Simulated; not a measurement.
## Nudged elastic band run: W$_{4}$C$_{4}$N

Input:

```yaml
crystal:
  lattice:
    - [5.80316, 0.0, 0.0]
    - [0.0, 5.67734, 0.0]
    - [0.0, 0.0, 17.18807]
  atoms:
    - { symbol: W, position: [0.0, 0.0, 0.0581799] }
    - { symbol: C, position: [2.303e-05, 0.24998437, 0.14417159] }
    - { symbol: W, position: [0.26264097, -0.01572077, 0.20414378] }
    - { symbol: C, position: [0.07908711, 0.16743141, 0.28836815] }
    - { symbol: W, position: [0.0, 0.5, 0.0581799] }
    - { symbol: C, position: [4.866e-05, 0.74997991, 0.15447872] }
    - { symbol: W, position: [0.23742467, 0.48427548, 0.20409169] }
    - { symbol: C, position: [0.4209035, 0.66750033, 0.2882984] }
    - { symbol: W, position: [0.5, 0.0, 0.0581799] }
    - { symbol: C, position: [0.50002821, 0.24998789, 0.15450022] }
    - { symbol: W, position: [0.76259357, 0.01570176, 0.20408572] }
    - { symbol: C, position: [0.92097886, 0.33255835, 0.28837248] }
    - { symbol: W, position: [0.5, 0.5, 0.0581799] }
    - { symbol: C, position: [0.50004292, 0.7499964, 0.14416301] }
    - { symbol: W, position: [0.73738861, 0.51568026, 0.20414154] }
    - { symbol: C, position: [0.57920212, 0.8323868, 0.28829775] }
    - { symbol: "N", position: [0.58120074, 0.19554464, 0.4421372] }
    - { symbol: "N", position: [0.42166529, 0.30101522, 0.44198961] }
basis:
  ecutwfc: 420.0
kpoints:
  mp_grid: { grid: [3, 3, 1] }
hamiltonian:
  xc: pbe
  dispersion: d3bj
  pseudopotentials: { kind: paw, paw: { folder: soft_1 } }
scf:
  occupations: { method: gaussian, width: 0.05 }
  lower_state_search: "off"
neb:
  images: 7
  f_tol: 0.05
  initial_path: idpp
  max_iterations: 64
  optimiser: fire
  constraints: [{ sites: [0, 4, 8, 12] }]
  final_atoms:
    - { symbol: W, position: [0.0, 0.0, 0.05817989] }
    - { symbol: C, position: [0.00357884, 0.25258309, 0.14346185] }
    - { symbol: W, position: [0.25265637, 0.00025087, 0.19307139] }
    - { symbol: C, position: [0.19552445, 0.21416603, 0.29681746] }
    - { symbol: W, position: [0.0, 0.5, 0.05817989] }
    - { symbol: C, position: [-0.00164629, 0.74461936, 0.1509824] }
    - { symbol: W, position: [0.25420243, 0.4985212, 0.20735278] }
    - { symbol: C, position: [0.23757105, 0.77581654, 0.2974141] }
    - { symbol: W, position: [0.5, 0.0, 0.05817989] }
    - { symbol: C, position: [0.50751706, 0.25563729, 0.15204049] }
    - { symbol: W, position: [0.75368696, 0.0053498, 0.19705044] }
    - { symbol: C, position: [0.97485444, 0.23895874, 0.26151948] }
    - { symbol: W, position: [0.5, 0.5, 0.05817989] }
    - { symbol: C, position: [0.49989515, 0.74545336, 0.15204333] }
    - { symbol: W, position: [0.75339798, 0.49317344, 0.20188178] }
    - { symbol: C, position: [0.74520116, 0.79069325, 0.29540182] }
    - { symbol: "N", position: [0.25599599, -0.0171633, 0.3213818] }
    - { symbol: "N", position: [0.73299802, -0.38819005, 0.33179213] }
  order_check: true
```

Launched with:

```bash
$ dft run input.yaml --threads 4 --pin off --max-ram 10240MiB --backend cpu --events-out ev --progress --plain --runs-dir out
```

Output, in part (warnings, iteration lines):

```
NEB end point (image 0): max|allowed force component| = 1.021e-2 eV/Å (the criterion of neb.relax_end_points is 1.000e-2)
NEB end point (image 8): max|allowed force component| = 1.988e-2 eV/Å (the criterion of neb.relax_end_points is 1.000e-2)
NEB iter   1: max|band force component| = 1.214e1 eV/Å  barrier→ = 16.3317 eV  barrier← = 15.7488 eV  Δτ_max = 0.2000 Å  (120 SCF iters)
NEB iter   2: max|band force component| = 4.528e1 eV/Å  barrier→ = 15.7973 eV  barrier← = 15.2143 eV  Δτ_max = 0.1849 Å  (74 SCF iters)
NEB iter   3: max|band force component| = 1.249e1 eV/Å  barrier→ = 15.6601 eV  barrier← = 15.0771 eV  Δτ_max = 0.0137 Å  (66 SCF iters)
NEB iter   4: max|band force component| = 1.256e1 eV/Å  barrier→ = 15.6254 eV  barrier← = 15.0424 eV  Δτ_max = 0.0274 Å  (52 SCF iters)
NEB iter   5: max|band force component| = 1.245e1 eV/Å  barrier→ = 15.5558 eV  barrier← = 14.9728 eV  Δτ_max = 0.0409 Å  (57 SCF iters)
NEB iter   6: max|band force component| = 1.148e1 eV/Å  barrier→ = 15.4502 eV  barrier← = 14.8672 eV  Δτ_max = 0.0531 Å  (58 SCF iters)
NEB iter   7: max|band force component| = 8.083e0 eV/Å  barrier→ = 15.3064 eV  barrier← = 14.7234 eV  Δτ_max = 0.0083 Å  (60 SCF iters)
NEB iter   8: max|band force component| = 8.051e0 eV/Å  barrier→ = 15.2701 eV  barrier← = 14.6871 eV  Δτ_max = 0.0163 Å  (48 SCF iters)
[... lines left out ...]
NEB iter  64: max|band force component| = 6.919e-1 eV/Å  barrier→ = 2.1729 eV  barrier← = 1.5899 eV  Δτ_max = 0.0079 Å  (35 SCF iters)
Error: NEB band did not converge after 64 iterations: max|band force component| = 6.92e-1 eV/Å (threshold 5.0e-2); raise `neb.max_iterations` in a new run, which can start from the last band evaluated (`neb.initial_path`, with `crystal.atoms` and `neb.final_atoms` set to its first and last images), …
```

It did not converge within its limit. The band didn't meet its force threshold, so its energies are provisional: the largest band force was still 0.69 eV/Å, and over the last iterations the top stayed at 2.18 eV. Limits of this set-up: coarse k mesh, thin slab, slab without dipole correction, a typed lattice constant that wasn't relaxed here.

Final band (atoms are numbered from 1 in the order of the input):

| image | path coordinate (Å) | energy (eV) | W3–C16 (Å) | C4–W11 (Å) | C8–W15 (Å) |
| --- | --- | --- | --- | --- | --- |
| 0 | 0.00 | 0.00 | 2.49 | 2.49 | 2.49 |
| 1 | 1.01 | 0.02 | 2.50 | 2.50 | 2.49 |
| 2 | 2.06 | 0.05 | 2.50 | 2.50 | 2.48 |
| 3 | 3.15 | 0.28 | 2.47 | 2.51 | 2.45 |
| 4 | 4.31 | 1.56 | 2.54 | 2.57 | 2.50 |
| 5 | 5.55 | 2.17 | 2.94 | 2.70 | 3.06 |
| 6 | 6.84 | 0.72 | 3.46 | 2.78 | 3.40 |
| 7 | 8.09 | 1.06 | 3.63 | 3.25 | 3.64 |
| 8 | 9.38 | 0.58 | 3.56 | 3.30 | 3.63 |

Run time: 48 min on 4 threads of Arm Neoverse V2, on a shared host, peak memory 3.4 GiB.
